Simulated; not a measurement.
# WSe2: a Se vacancy, part 4 of 4

Aim: put a Se vacancy into a supercell of WSe2, relax it, and see where its spin, its levels and any extra charge sit.

DFT PBE, scalar-relativistic, plane waves, PAW. The steps go on from the part before.

### Step 5. Charge state +2 at the neutral geometry

A uniform background compensates the charge; no finite-size correction is applied.

input.yaml

```yaml
crystal:
  lattice:
    - [9.95356, 0.0, 0.0]
    - [-4.97678, 8.620036, 0.0]
    - [0.0, 0.0, 24.068519]
  atoms:
    - { symbol: W, position: [0.2153758321, 0.1179289455, 0.1521288897], spin: 0.5 }
    - { symbol: W, position: [0.2154207687, 0.4306789523, 0.1521578429], spin: 0.5 }
    - { symbol: W, position: [0.2229893047, 0.7780633056, 0.1553222548] }
    - { symbol: W, position: [0.5551384105, 0.1103763684, 0.155346819] }
    - { symbol: W, position: [0.5526448539, 0.4429869191, 0.1539247535] }
    - { symbol: W, position: [0.5553018835, 0.7782225442, 0.1553416377] }
    - { symbol: W, position: [0.9026252794, 0.117983227, 0.1521268315], spin: 0.5 }
    - { symbol: W, position: [0.8904013264, 0.4429996508, 0.1539067668] }
    - { symbol: W, position: [0.8904020458, 0.7807214314, 0.1539105496] }
    - { symbol: W, position: [0.1111011383, 0.2222362389, 0.84673544] }
    - { symbol: W, position: [0.1110885356, 0.5555773938, 0.8467135091] }
    - { symbol: W, position: [0.111088593, 0.8888809217, 0.8467132144] }
    - { symbol: W, position: [0.4444541736, 0.2222483746, 0.8467127357] }
    - { symbol: W, position: [0.4444543317, 0.555576929, 0.8467127685] }
    - { symbol: W, position: [0.4444331466, 0.8889017043, 0.8467044304] }
    - { symbol: W, position: [0.7777591677, 0.2222489874, 0.8467126626] }
    - { symbol: W, position: [0.7777676729, 0.5555693624, 0.8467125323] }
    - { symbol: W, position: [0.777759391, 0.8888813379, 0.8467130655] }
    - { symbol: Se, position: [0.1111909107, 0.5467887673, 0.2233412485], spin: 0.5 }
    - { symbol: Se, position: [0.1112047953, 0.8974554839, 0.223356468], spin: 0.5 }
    - { symbol: Se, position: [0.4356731305, 0.2221947426, 0.2233735413], spin: 0.5 }
    - { symbol: Se, position: [0.4359206585, 0.5470519846, 0.223375093], spin: 0.5 }
    - { symbol: Se, position: [0.4444585293, 0.8888782972, 0.2255508184] }
    - { symbol: Se, position: [0.786348662, 0.2222039944, 0.2233673111], spin: 0.5 }
    - { symbol: Se, position: [0.7778537522, 0.5555760427, 0.22315562] }
    - { symbol: Se, position: [0.7866259409, 0.897709621, 0.2233673296], spin: 0.5 }
    - { symbol: Se, position: [0.2222397621, 0.1110952594, 0.9164792223] }
    - { symbol: Se, position: [0.2222412013, 0.4445149962, 0.9164797288] }
    - { symbol: Se, position: [0.2222253212, 0.7777977932, 0.9164773255] }
    - { symbol: Se, position: [0.5555376486, 0.1111110543, 0.9164765761] }
    - { symbol: Se, position: [0.5555739962, 0.4444733606, 0.9164849973] }
    - { symbol: Se, position: [0.555538017, 0.7777973981, 0.9164767306] }
    - { symbol: Se, position: [0.8888213409, 0.1110970835, 0.9164789139] }
    - { symbol: Se, position: [0.8888628191, 0.4444720609, 0.916485255] }
    - { symbol: Se, position: [0.8888648015, 0.7777617828, 0.9164857408] }
    - { symbol: Se, position: [0.1110875734, 0.2221902811, 0.0785534136], spin: 0.5 }
    - { symbol: Se, position: [0.1141077363, 0.5558403625, 0.0847150065] }
    - { symbol: Se, position: [0.1141777299, 0.891559549, 0.0847519014] }
    - { symbol: Se, position: [0.4417120646, 0.2191998515, 0.0847562954] }
    - { symbol: Se, position: [0.4417579462, 0.5559095947, 0.0847761468] }
    - { symbol: Se, position: [0.4444874719, 0.8888984767, 0.0860562471] }
    - { symbol: Se, position: [0.7774154357, 0.2191865833, 0.0847768705] }
    - { symbol: Se, position: [0.7777764882, 0.5555614509, 0.0847599744] }
    - { symbol: Se, position: [0.7775289963, 0.8916309472, 0.0847447344] }
    - { symbol: Se, position: [0.2222097343, 0.1111252268, 0.7769674996] }
    - { symbol: Se, position: [0.2222098488, 0.4444556818, 0.7769675967] }
    - { symbol: Se, position: [0.2222072769, 0.7777880623, 0.7769524173] }
    - { symbol: Se, position: [0.555546203, 0.1111278691, 0.7769524531] }
    - { symbol: Se, position: [0.5555546917, 0.4444631315, 0.7769589652] }
    - { symbol: Se, position: [0.5555468357, 0.7777892713, 0.7769524272] }
    - { symbol: Se, position: [0.8888820202, 0.1111261452, 0.7769674823] }
    - { symbol: Se, position: [0.8888754737, 0.4444641033, 0.776959011] }
    - { symbol: Se, position: [0.8888749511, 0.777782204, 0.7769591935] }
magnetization:
  spin_polarized: true
total_charge: 2
basis:
  ecutwfc: 420
  fft_grid_basis: typed
kpoints:
  mp_grid: { grid: [3, 3, 1] }
hamiltonian:
  xc: pbe
  pseudopotentials: { kind: paw }
scf:
  occupations: { method: gaussian, width: 0.05 }
output:
  forces: true
  stress: false
  eigenvalues: true
  bader: true
  write_density: true
  volumetric_format: npy
  populations: true
```

The run is started by

```bash
dft run input.yaml --threads 8 --pin off --max-ram 16384MiB --backend cpu --events-out ev --progress --plain --runs-dir out
```

What it wrote:

```text
Warning: RAYON_NUM_THREADS=8 ignored (pool sized by the plan → 8); use --threads N
Engine: dft, aarch64-unknown-linux-gnu
Pseudopotentials: kind: paw
Pseudopotential: W, paw, valence charge 14, recommended cutoff 420 eV (normal), W.paw
Pseudopotential: Se, paw, valence charge 16, recommended cutoff 420 eV (normal), Se.paw
Functional definition: PBE
  parameter kappa = 0.804
  parameter beta = 0.06672455060314922
  exchange = pbe_x(kappa = kappa, mu = beta*pi^2/3)
  correlation = pbe_c(beta = beta)
Crystal: 53 atoms, lattice volume = 2065.080 Å³
Basis set: ecut = 420 eV, 40437 PW (Γ), exchange–correlation on 144×144×324 points (8 copies of the dense FFT grid, shifted against one another)
Bands: 489, of which v1, the nominal top of the filled ones, is band 405 counted from 1 (404 counted from 0)
Symmetry: 1 space group operations
Space group: P1 (ITA 1), of the structure as read, at distance tolerance 1.3e-4 Å
Magnetic group: BNS 1.1 (UNI 1), of the structure as read, at distance tolerance 1.3e-4 Å
k-points: 5 of 9 (time reversal used)
Non-local potential: W, projectors of the file, l = 0: 3, l = 1: 2, l = 2: 2, l = 3: 1
Non-local potential: Se, projectors of the file, l = 0: 2, l = 1: 2, l = 2: 3, l = 3: 1
PAW form: soft (Blöchl's): semilocal exchange-correlation on the pseudo side does not see the compensation charge
PAW one-centre angular grid: W, 590 points (default); XC on 64 Gauss nodes
PAW one-centre angular grid: Se, 590 points (default); XC on 64 Gauss nodes
Starting moments: Σ|m| = 5 μB on 10 of 53 sites
Initial wavefunctions: pseudopotential atomic-orbital guess
Functional: x = pbe(κ = 0.804, μ = 0.2195149727645171), c = pbe(β = 0.06672455060314922)
SCF iter   1: F=—  HF=-378390.167216 eV  |F-HF|=—  |Δ(HF+E_count)|=         —  Δρ=1.47e-2 (↑1.47e-2 ↓1.34e-2)  dr2=8.19e1  dr2_m=3.47e-1  M=0.223 μB ∫|m|=0.582 μB  β_m=0.30  ethr=3.10e-3  ⟨swp⟩=8.3  Hψ=21105  notcnv=0  defer=52
Mixer restart at iter 1: flushing history
preconditioner: auto → Resta (q_TF=auto, 2.334 Å⁻¹)  ε∞=3.8  [insulator: Δε(μ)=0.100 eV  Ē_g=8.628 eV  σ=0.050 eV  W_gap=0.51  n_scr=460 (ndim 8)  ℏωp=14.5 eV  f_vac=0.455  D(μ)=6.69/eV (n_scr^D=10)  ε∞_Penn≈3.8  vacuum switching on, ρ_ref=5.4e-3 e/Å³]
spin=Collinear: Resta preconditioning applied to the charge; magnetization (m = ρ↑ − ρ↓) channel mixes plain (no charge-response kernel on spin).
SCF iter   2: F=—  HF=-378380.694793 eV  |F-HF|=—  |Δ(HF+E_count)|=    9.47e0  Δρ=1.01e-2 (↑9.66e-3 ↓1.01e-2)  dr2=1.97e1  dr2_m=1.94e-1  M=0.007 μB ∫|m|=0.378 μB  β_m=0.36  ethr=3.10e-3  ⟨swp⟩=2.9  Hψ=6413  notcnv=0  defer=758
SCF iter   3: F=—  HF=-378380.273866 eV  |F-HF|=—  |Δ(HF+E_count)|=   4.21e-1  Δρ=7.16e-3 (↑6.98e-3 ↓7.16e-3)  dr2=1.53e1  dr2_m=7.23e-2  M=0.280 μB ∫|m|=0.423 μB  β_m=0.39  ethr=2.43e-3  ⟨swp⟩=2.6  Hψ=5899  notcnv=0  defer=758
SCF iter   4: F=—  HF=-378379.220313 eV  |F-HF|=—  |Δ(HF+E_count)|=    1.05e0  Δρ=4.52e-3 (↑4.10e-3 ↓4.52e-3)  dr2=7.88e0  dr2_m=2.55e-2  M=0.013 μB ∫|m|=0.176 μB  β_m=0.38  ethr=1.89e-3  ⟨swp⟩=2.0  Hψ=6238  notcnv=0  defer=771
SCF iter   5: F=—  HF=-378379.333189 eV  |F-HF|=—  |Δ(HF+E_count)|=   1.13e-1  Δρ=1.94e-3 (↑1.85e-3 ↓1.94e-3)  dr2=1.73e0  dr2_m=2.19e-3  M=0.139 μB ∫|m|=0.178 μB  β_m=0.48  ethr=9.73e-4  ⟨swp⟩=2.0  Hψ=6113  notcnv=0  defer=771
SCF iter   6: F=—  HF=-378379.291860 eV  |F-HF|=—  |Δ(HF+E_count)|=   4.13e-2  Δρ=1.17e-3 (↑1.02e-3 ↓1.17e-3)  dr2=5.55e-1  dr2_m=6.24e-4  M=0.031 μB ∫|m|=0.066 μB  β_m=0.44  ethr=2.13e-4  ⟨swp⟩=3.0  Hψ=7262  notcnv=0  defer=771
SCF iter   7: F=—  HF=-378379.304484 eV  |F-HF|=—  |Δ(HF+E_count)|=   1.26e-2  Δρ=8.19e-4 (↑7.16e-4 ↓8.19e-4)  dr2=8.87e-1  dr2_m=1.92e-4  M=0.021 μB ∫|m|=0.045 μB  β_m=0.54  ethr=6.85e-5  ⟨swp⟩=1.9  Hψ=6205  notcnv=0  defer=771
SCF iter   8: F=—  HF=-378379.287048 eV  |F-HF|=—  |Δ(HF+E_count)|=   1.74e-2  Δρ=3.00e-4 (↑3.00e-4 ↓2.97e-4)  dr2=2.74e-2  dr2_m=1.55e-5  M=0.039 μB ∫|m|=0.053 μB  β_m=0.51  ethr=6.85e-5  ⟨swp⟩=1.9  Hψ=4905  notcnv=0  defer=771
SCF iter   9: F=—  HF=-378379.287990 eV  |F-HF|=—  |Δ(HF+E_count)|=   9.42e-4  Δρ=2.49e-4 (↑2.49e-4 ↓2.43e-4)  dr2=9.17e-2  dr2_m=3.36e-6  M=0.039 μB ∫|m|=0.048 μB  β_m=0.51  ethr=3.38e-6  ⟨swp⟩=2.0  Hψ=6201  notcnv=0  defer=771
SCF iter  10: F=—  HF=-378379.288244 eV  |F-HF|=—  |Δ(HF+E_count)|=   2.53e-4  Δρ=2.29e-4 (↑2.08e-4 ↓2.29e-4)  dr2=7.30e-2  dr2_m=6.73e-6  M=0.023 μB ∫|m|=0.032 μB  β_m=0.43  ethr=3.38e-6  ⟨swp⟩=1.9  Hψ=5493  notcnv=0  defer=771
Error: SIGTERM received: cancelled by the caller after 10 completed SCF iterations
```

Run time: 8.2 min. Hardware: 8 threads of Arm Neoverse N1, shared host.

The run hit its time limit, so its numbers aren't used.

### Step 6. Results

This closing draws on all 4 parts.

| quantity | value |
| --- | --- |
| gap of the perfect supercell on its mesh | 1.48 eV |
| neutral defect | moment 0.00 μB, largest force 0.04 eV/Å |

The defect was only partly relaxed, so a localised, distorted state may have been missed. The supercell is small: defect states overlap with their copies. A semilocal functional narrows the host's gap and tends to spread defect states. These runs have no spin-orbit coupling; with W it would split and shift bands.
